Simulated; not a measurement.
# TiAl3: a closer look at a trial structure, part 2 of 4

The task, for TiAl3: compute bands, density of states and charges, tighten the relaxation, test it by its phonons and repeat the electronic structure at other levels of theory.

DFT PBE, scalar-relativistic, plane waves, PAW.

## (4) A stricter relaxation, on the response runs' mesh and smearing

input.yaml

```yaml
crystal:
  lattice:
    - [3.9799891745, 0.0, 0.0]
    - [0.0, 3.9799891745, 0.0]
    - [0.0, 0.0, 3.9799891745]
  atoms:
    - { symbol: Ti, position: [0.0, 0.0, 0.0] }
    - { symbol: Al, position: [0.5, 0.5, 0.0] }
    - { symbol: Al, position: [0.5, 0.0, 0.5] }
    - { symbol: Al, position: [0.0, 0.5, 0.5] }
basis:
  ecutwfc: 420
kpoints:
  mp_grid: { grid: [12, 12, 12] }
hamiltonian:
  xc: pbe
scf:
  occupations: { method: fermi_dirac, width: 0.15 }
output:
  forces: true
  stress: true
  eigenvalues: true
relax:
  adjacent_minimum: "off"
  f_tol: 0.001
  max_steps: 60
  cell: { stress_tol: 0.01 }
```

Run with:

```bash
> dft run input.yaml --threads 1 --pin off --max-ram 2560MiB --backend cpu --events-out ev --progress --plain --runs-dir out
```

Log:

```text
Warning: RAYON_NUM_THREADS=1 ignored (pool sized by the plan → 1); use --threads N
band count auto-derived: 16 (N_el = 21.0; filled up to band 11; 15 by the electrons, moments and atoms)
Engine: dft, x86_64-unknown-linux-gnu
Pseudopotentials: kind: paw
Pseudopotential: Ti, paw, valence charge 12, recommended cutoff 420 eV (normal), Ti.paw
Pseudopotential: Al, paw, valence charge 3, recommended cutoff 420 eV (normal), Al.paw
Functional definition: PBE
  parameter kappa = 0.804
  parameter beta = 0.06672455060314922
  exchange = pbe_x(kappa = kappa, mu = beta*pi^2/3)
  correlation = pbe_c(beta = beta)
Crystal: 4 atoms, lattice volume = 63.044 Å³
Basis set: ecut = 420 eV, 1237 PW (Γ), exchange–correlation on 54×54×54 points (8 copies of the dense FFT grid, shifted against one another)
Bands: 16, of which v1, the nominal top of the filled ones, is band 11 counted from 1 (10 counted from 0)
Symmetry: 48 space group operations
Space group: Pm-3m (ITA 221), of the structure as read, at distance tolerance 4.0e-5 Å
k-points: 84 of 1728
Non-local potential: Ti, projectors of the file, l = 0: 3, l = 1: 2, l = 2: 3, l = 3: 1
Non-local potential: Al, projectors of the file, l = 0: 2, l = 1: 2, l = 2: 1
PAW form: soft (Blöchl's): semilocal exchange-correlation on the pseudo side does not see the compensation charge
PAW one-centre angular grid: Ti, 590 points (default); XC on 64 Gauss nodes
PAW one-centre angular grid: Al, 110 points (default); XC on 64 Gauss nodes
Initial density: superposition of atomic densities (neutral atoms: chi_scale 0, normalization atom), corrected by the library's trained network
Initial wavefunctions: pseudopotential atomic-orbital guess
Functional: x = pbe(κ = 0.804, μ = 0.2195149727645171), c = pbe(β = 0.06672455060314922)
SCF iter   1: F=—  HF=-4113.733469 eV  |F-HF|=—  |Δ(HF+E_count)|=         —  Δρ=2.56e-3  dr2=8.98e-3  ethr=1.77e-3  ⟨swp⟩=5.5  Hψ=7602  notcnv=0
preconditioner: auto → Kerker (q_TF=auto, 2.272 Å⁻¹)  [metal: Δε(μ)=0.005 eV  Ē_g=5.817 eV  σ=0.150 eV  W_gap=0.01  n_scr=18 (ndim 8)  ℏωp=16.9 eV  f_vac=0.000  D(μ)=2.22/eV (n_scr^D=18)]
SCF iter   2: F=—  HF=-4113.732579 eV  |F-HF|=—  |Δ(HF+E_count)|=   8.89e-4  Δρ=1.31e-3  dr2=2.22e-3  ethr=4.28e-5  ⟨swp⟩=1.0  Hψ=2016  notcnv=0
SCF iter   3: F=—  HF=-4113.732336 eV  |F-HF|=—  |Δ(HF+E_count)|=   2.43e-4  Δρ=2.32e-4  dr2=6.06e-5  ethr=1.06e-5  ⟨swp⟩=1.6  Hψ=1492  notcnv=0
SCF iter   4: F=—  HF=-4113.732466 eV  |F-HF|=—  |Δ(HF+E_count)|=   1.30e-4  Δρ=4.79e-5  dr2=1.68e-6  ethr=2.89e-7  ⟨swp⟩=2.2  Hψ=1731  notcnv=0
SCF iter   5: F=—  HF=-4113.732466 eV  |F-HF|=—  |Δ(HF+E_count)|=   1.67e-7  Δρ=1.10e-5  dr2=1.05e-7  ethr=8.02e-9  ⟨swp⟩=2.3  Hψ=1826  notcnv=0
SCF iter   6: F=-4113.732466 eV  HF=-4113.732466 eV  |F-HF|=2.33e-10  |Δ(HF+E_count)|=   1.46e-8  Δρ=1.12e-6  dr2=6.99e-10  ethr=4.76e-10  ⟨swp⟩=3.1  Hψ=3676  notcnv=0
SCF 1 converged in 6 iterations: F = -4113.732466 eV  dr2 = 6.99e-10
relax step   1: F+E_penalty+E_count = -4113.73246630 eV  Δ(F+E_penalty+E_count) = +0.000e0 eV  max|allowed force component| = 4.454e-30 eV/Å  Δτ_max = 0.0000 Å  P = +0.191 GPa  Ω = 63.044 Å³  (6 SCF iters, dr2 threshold 1.00e-7 eV, accepted)
Crystal: 4 atoms, lattice volume = 63.202 Å³
Initial density: handed on by an earlier stage of this run
Initial wavefunctions: those handed on with the density
iter 1 solved again at ethr=4.83e-8 eV; its pass at ethr=3.10e-3 eV (dr2=1.01e-5 eV) is discarded
SCF iter   1: F=—  HF=-4113.732323 eV  |F-HF|=—  |Δ(HF+E_count)|=         —  Δρ=8.39e-5  dr2=8.84e-6  ethr=4.83e-8  ⟨swp⟩=2.0  Hψ=7770  notcnv=0
preconditioner: auto → Kerker (q_TF=auto, 2.271 Å⁻¹)  [metal: Δε(μ)=0.014 eV  Ē_g=5.819 eV  σ=0.150 eV  W_gap=0.02  n_scr=18 (ndim 8)  ℏωp=16.8 eV  f_vac=0.000  D(μ)=2.21/eV (n_scr^D=18)]
SCF iter   2: F=—  HF=-4113.732465 eV  |F-HF|=—  |Δ(HF+E_count)|=   1.42e-4  Δρ=5.63e-5  dr2=4.17e-6  ethr=4.21e-8  ⟨swp⟩=1.0  Hψ=1344  notcnv=0
iter 3 did not close the SCF: its close was put off for the readings that it lacked (scf_convergence_deferred on its scf_iter line)
SCF iter   3: F=-4113.732463 eV  HF=-4113.732463 eV  |F-HF|=3.08e-8  |Δ(HF+E_count)|=   1.55e-6  Δρ=9.50e-6  dr2=5.56e-8  ethr=1.99e-8  ⟨swp⟩=2.2  Hψ=1817  notcnv=0
iter 4 did not close the SCF: its close was put off for the readings that it lacked (scf_convergence_deferred on its scf_iter line)
SCF iter   4: F=-4113.732463 eV  HF=-4113.732463 eV  |F-HF|=4.24e-9  |Δ(HF+E_count)|=   1.59e-8  Δρ=3.37e-6  dr2=7.71e-9  ethr=2.65e-10  ⟨swp⟩=2.4  Hψ=2191  notcnv=0
iter 5 did not close the SCF: its close was put off for the readings that it lacked (scf_convergence_deferred on its scf_iter line)
SCF iter   5: F=-4113.732463 eV  HF=-4113.732463 eV  |F-HF|=2.60e-10  |Δ(HF+E_count)|=   3.11e-9  Δρ=5.66e-7  dr2=2.93e-10  ethr=3.67e-11  ⟨swp⟩=2.3  Hψ=1925  notcnv=0
SCF iter   6: F=-4113.732463 eV  HF=-4113.732463 eV  |F-HF|=0.00e0  |Δ(HF+E_count)|=  4.27e-11  Δρ=9.18e-8  dr2=4.09e-12  ethr=1.39e-12  ⟨swp⟩=1.0  Hψ=3627  notcnv=0
SCF 2 converged in 6 iterations: F = -4113.732463 eV  dr2 = 4.09e-12
relax step   2: F+E_penalty+E_count = -4113.73246321 eV  Δ(F+E_penalty+E_count) = +3.093e-6 eV  max|allowed force component| = 9.121e-31 eV/Å  Δτ_max = 0.0000 Å  P = -0.075 GPa  Ω = 63.202 Å³  energy of the carried Pulay correction = -5.996e-5 eV  (6 SCF iters, dr2 threshold 9.09e-8 eV, accepted)
Crystal: 4 atoms, lattice volume = 63.158 Å³
iter 1 solved again at ethr=4.63e-9 eV; its pass at ethr=3.10e-3 eV (dr2=9.72e-7 eV) is discarded
SCF iter   1: F=—  HF=-4113.732348 eV  |F-HF|=—  |Δ(HF+E_count)|=         —  Δρ=2.57e-5  dr2=8.48e-7  ethr=4.63e-9  ⟨swp⟩=2.0  Hψ=7772  notcnv=0
preconditioner: auto → Kerker (q_TF=auto, 2.271 Å⁻¹)  [metal: Δε(μ)=0.013 eV  Ē_g=5.822 eV  σ=0.150 eV  W_gap=0.02  n_scr=18 (ndim 8)  ℏωp=16.8 eV  f_vac=0.000  D(μ)=2.21/eV (n_scr^D=18)]
SCF iter   2: F=—  HF=-4113.732491 eV  |F-HF|=—  |Δ(HF+E_count)|=   1.43e-4  Δρ=1.53e-5  dr2=2.94e-7  ethr=4.04e-9  ⟨swp⟩=2.0  Hψ=1895  notcnv=0
SCF iter   3: F=—  HF=-4113.732491 eV  |F-HF|=—  |Δ(HF+E_count)|=   1.19e-7  Δρ=3.90e-6  dr2=1.69e-8  ethr=1.40e-9  ⟨swp⟩=2.2  Hψ=1865  notcnv=0
iter 4 did not close the SCF: its close was put off for the readings that it lacked (scf_convergence_deferred on its scf_iter line)
SCF iter   4: F=-4113.732491 eV  HF=-4113.732491 eV  |F-HF|=1.98e-10  |Δ(HF+E_count)|=   3.54e-9  Δρ=1.28e-6  dr2=7.99e-10  ethr=8.03e-11  ⟨swp⟩=1.7  Hψ=1548  notcnv=0
iter 5 did not close the SCF: its close was put off for the readings that it lacked (scf_convergence_deferred on its scf_iter line)
SCF iter   5: F=-4113.732491 eV  HF=-4113.732491 eV  |F-HF|=1.55e-11  |Δ(HF+E_count)|=  6.64e-11  Δρ=2.47e-7  dr2=3.66e-11  ethr=3.80e-12  ⟨swp⟩=2.3  Hψ=1898  notcnv=0
SCF iter   6: F=-4113.732491 eV  HF=-4113.732491 eV  |F-HF|=9.09e-13  |Δ(HF+E_count)|=  1.09e-11  Δρ=3.39e-8  dr2=9.06e-13  ethr=1.00e-12  ⟨swp⟩=1.0  Hψ=3024  notcnv=0
SCF 3 converged in 6 iterations: F = -4113.732491 eV  dr2 = 9.06e-13
relax step   3: F+E_penalty+E_count = -4113.73249051 eV  Δ(F+E_penalty+E_count) = -2.730e-5 eV  max|allowed force component| = 8.957e-31 eV/Å  Δτ_max = 0.0000 Å  P = -0.000 GPa  Ω = 63.158 Å³  energy of the carried Pulay correction = -4.307e-5 eV  (6 SCF iters, dr2 threshold 1.39e-8 eV, accepted)
Initial wavefunctions: pseudopotential atomic-orbital guess (no wavefunctions were taken with the density)
iter 1 solved again at ethr=1.41e-7 eV; its pass at ethr=3.10e-3 eV (dr2=2.96e-5 eV) is discarded
SCF iter   1: F=—  HF=-4113.732385 eV  |F-HF|=—  |Δ(HF+E_count)|=         —  Δρ=4.76e-5  dr2=4.95e-8  ethr=1.41e-7  ⟨swp⟩=2.3  Hψ=10763  notcnv=0
SCF iter   2: F=—  HF=-4113.732529 eV  |F-HF|=—  |Δ(HF+E_count)|=   1.44e-4  Δρ=2.40e-5  dr2=1.13e-8  ethr=2.36e-10  ⟨swp⟩=2.0  Hψ=2343  notcnv=0
SCF iter   3: F=—  HF=-4113.732529 eV  |F-HF|=—  |Δ(HF+E_count)|=   6.16e-7  Δρ=9.77e-6  dr2=2.17e-9  ethr=5.37e-11  ⟨swp⟩=1.0  Hψ=1344  notcnv=0
SCF iter   4: F=—  HF=-4113.732529 eV  |F-HF|=—  |Δ(HF+E_count)|=   1.21e-7  Δρ=3.16e-7  dr2=7.99e-11  ethr=1.03e-11  ⟨swp⟩=1.0  Hψ=1344  notcnv=0
SCF iter   5: F=—  HF=-4113.732529 eV  |F-HF|=—  |Δ(HF+E_count)|=  8.19e-12  Δρ=1.60e-7  dr2=2.06e-11  ethr=1.00e-12  ⟨swp⟩=1.0  Hψ=1344  notcnv=0
SCF iter   6: F=—  HF=-4113.732529 eV  |F-HF|=—  |Δ(HF+E_count)|=  1.82e-12  Δρ=5.93e-8  dr2=2.73e-12  ethr=1.00e-12  ⟨swp⟩=1.0  Hψ=1344  notcnv=0
iter 7 did not close the SCF: its close was put off for the readings that it lacked (scf_convergence_deferred on its scf_iter line)
SCF iter   7: F=-4113.732529 eV  HF=-4113.732529 eV  |F-HF|=0.00e0  |Δ(HF+E_count)|=  9.09e-13  Δρ=1.64e-8  dr2=2.10e-13  ethr=1.00e-12  ⟨swp⟩=1.0  Hψ=1344  notcnv=0
iter 8 did not close the SCF: its close was put off for the readings that it lacked (scf_convergence_deferred on its scf_iter line)
SCF iter   8: F=-4113.732529 eV  HF=-4113.732529 eV  |F-HF|=9.09e-13  |Δ(HF+E_count)|=    0.00e0  Δρ=6.99e-10  dr2=2.69e-16  ethr=1.00e-12  ⟨swp⟩=1.0  Hψ=1344  notcnv=0
iter 9 did not close the SCF: its close was put off for the readings that it lacked (scf_convergence_deferred on its scf_iter line)
SCF iter   9: F=-4113.732529 eV  HF=-4113.732529 eV  |F-HF|=9.09e-13  |Δ(HF+E_count)|=  9.09e-13  Δρ=5.68e-10  dr2=2.25e-16  ethr=1.00e-12  ⟨swp⟩=1.0  Hψ=1344  notcnv=0
iter 10 did not close the SCF: its close was put off for the readings that it lacked (scf_convergence_deferred on its scf_iter line)
SCF iter  10: F=-4113.732529 eV  HF=-4113.732529 eV  |F-HF|=9.09e-13  |Δ(HF+E_count)|=  1.82e-12  Δρ=2.42e-10  dr2=4.26e-17  ethr=1.00e-12  ⟨swp⟩=1.0  Hψ=1344  notcnv=0
SCF iter  11: F=-4113.732529 eV  HF=-4113.732529 eV  |F-HF|=0.00e0  |Δ(HF+E_count)|=  9.09e-13  Δρ=5.01e-11  dr2=1.82e-18  ethr=1.00e-12  ⟨swp⟩=1.0  Hψ=3024  notcnv=0
SCF 4 converged in 11 iterations: F = -4113.732529 eV  dr2 = 1.82e-18
relax step   4: F+E_penalty+E_count = -4113.73252938 eV  Δ(F+E_penalty+E_count) = -3.887e-5 eV  max|allowed force component| = 9.286e-31 eV/Å  Δτ_max = 0.0000 Å  P = +0.001 GPa  Ω = 63.158 Å³  stress off target by 1.04e-3 GPa  SCF on the basis re-selected at this cell (its energy is not comparable with the rows above)  (11 SCF iters)
basis re-selected at this cell: Δ(F+E_penalty+E_count) = -3.887e-5 eV, ΔP = +0.001 GPa vs the last step (what re-selecting the basis moved, of the pressure what is left beyond the Pulay correction that the steps carried, after the strain that the cell walked since its last selection, with what the two solves' SCF thresholds leave and, on support functions, any second-order correction that the steps lacked; it is no measure of the basis error at this ecutwfc). This SCF's stress stands 1.04e-3 GPa from its target on what of the cell is left free (relax.cell.stress_tol is 1.00e-2 GPa) and its largest allowed force component is 9.29e-31 eV/Å (relax.f_tol is 1.00e-3 eV/Å): within both
SCF converged after 11 iterations
Free energy (F): -4113.732529 eV
Harris-Foulkes:  -4113.732529 eV  (|F-HF|=0.00e0)
Internal energy: -4113.569231 eV  (E = F + TS)
E sigma→0 (E₀):  -4113.650880 eV
Entropy (-TS):   -0.163298 eV (-40.825 meV/atom)
Fermi energy:    10.212756 eV
--- Per-component energies (eV) ---
  E_band       = -150.933270
  E_kinetic    = 344.447830
  E_local      = -1194.229721  (includes V_loc(G=0)·N_el)
  E_nonlocal   = 40.442364
  E_hartree    = 526.319756
  E_xc         = -218.072551
  E_vxc        = -210.698849  (∫ρ·V_xc dr)
  E_paw        = -2450.961339  (= ΣΔE_a)
  E_vpaw       = -183.534525  (= ΣTr[D̂ρ^β])
  E_aug_tail   = 0.000118  (compensation charges beyond the density's cutoff)
  E_ewald      = -1161.515689
  E_smearing   = -0.163298  (= −TS)
  E_closure    = 0.000000  (closes the sum)
  Σ components = -4113.732529   (vs F -4113.732529, Δ=0.00e0)
--- Forces (eV/Å), atoms counted from 1 ---
  atom   1  Ti     0.00000000     0.00000000     0.00000000
  atom   2  Al    -0.00000000     0.00000000    -0.00000000
  atom   3  Al    -0.00000000    -0.00000000     0.00000000
  atom   4  Al     0.00000000    -0.00000000     0.00000000
  max |Σ_I F_I| component: 1.54e-30 eV/Å
--- Stress (GPa, compression-positive) ---
        0.001041      -0.000000      -0.000000
       -0.000000       0.001041       0.000000
       -0.000000       0.000000       0.001041
  P = ⅓ Tr σ = 0.0010 GPa (0.010 kbar)
--- Band table (eV; the first three rows and the last of 84) ---
  k-point 0: bands = ["-46.7343", "-23.0388", "-23.0388", "-23.0388", "-0.4766", "7.1781", "7.1781", "8.0772", "8.0772", "8.0772", "10.3919", "10.3919", "10.3919", "10.9645", "14.1863", "14.1863"]
  k-point 1: bands = ["-46.7343", "-23.0400", "-23.0387", "-23.0387", "-0.4100", "6.6111", "7.2238", "8.0750", "8.0750", "8.4088", "10.4063", "10.4063", "10.4069", "11.2630", "13.9573", "14.2844"]
  k-point 2: bands = ["-46.7341", "-23.0434", "-23.0385", "-23.0385", "-0.2114", "5.6446", "7.3566", "8.0669", "8.0669", "8.8548", "10.4486", "10.4574", "10.4574", "11.8743", "13.4013", "14.6546"]
  k-point 83: bands = ["-46.7323", "-23.0526", "-23.0526", "-23.0526", "5.1114", "5.1114", "5.1114", "5.3253", "6.7552", "6.7552", "6.7552", "10.4087", "11.4347", "11.4347", "12.9372", "12.9372"]
--- Relaxed structure (3 steps of the walk, 3 accepted, 1 SCFs on fresh bases) ---
  F+E_penalty+E_count = -4113.73252938 eV   max|allowed force component| = 9.286e-31 eV/Å   (the final SCF, on the basis selected at the relaxed cell)
  cell:  # Å, volume = 63.1576 Å³
    - [3.98237292314237, -1.6049416203226965e-35, 4.012354050806741e-35]
    - [-1.6049416203226965e-35, 3.98237292314237, -4.012354050806741e-36]
    - [4.012354050806741e-35, 0.0, 3.98237292314237]
  atoms:
    - { symbol: Ti, position: [4.738219932761544e-35, -6.048791403526003e-36, 3.024395701762157e-36] }
    - { symbol: Al, position: [0.49999999999999994, 0.49999999999999994, 3.0243957017633e-36] }
    - { symbol: Al, position: [0.49999999999999994, 6.04879140352606e-36, 0.49999999999999994] }
    - { symbol: Al, position: [-3.3268352719391066e-35, 0.49999999999999994, 0.49999999999999994] }
```

Run time: 19 s. Hardware: 1 thread of Intel Xeon at 2.70GHz, shared host; peak memory 0.41 GiB.

Relaxation path:

| step | E - E(step 1) (eV/cell) | largest force component (eV/Å) | pressure (GPa) | volume (Å³) |
| --- | --- | --- | --- | --- |
| 1 | 0.0000 | 0.0000 | 0.19 | 63.04 |
| 2 | 0.0000 | 0.0000 | -0.07 | 63.20 |
| 3 | 0.0000 | 0.0000 | 0.00 | 63.16 |
| 4 | -0.0001 | 0.0000 | 0.00 | 63.16 |

Step 1 is the start. Step 4 repeats the geometry before it on a plane-wave basis chosen anew for that cell, so its energy need not be comparable with the rows above.

|  | before | after | change |
| --- | --- | --- | --- |
| a (Å) | 3.980 | 3.982 | +0.1 % |
| b (Å) | 3.980 | 3.982 | +0.1 % |
| c (Å) | 3.980 | 3.982 | +0.1 % |
| volume (Å³/atom) | 15.76 | 15.79 | +0.2 % |
| shortest distance (Å) | 2.814 | 2.816 | +0.1 % |
| space group (0.01 Å) | Pm-3m | Pm-3m | same |

The run keeps the 48 symmetry operations of the start, so it could not have lowered the symmetry.

(Continued in part 3 of 4.)
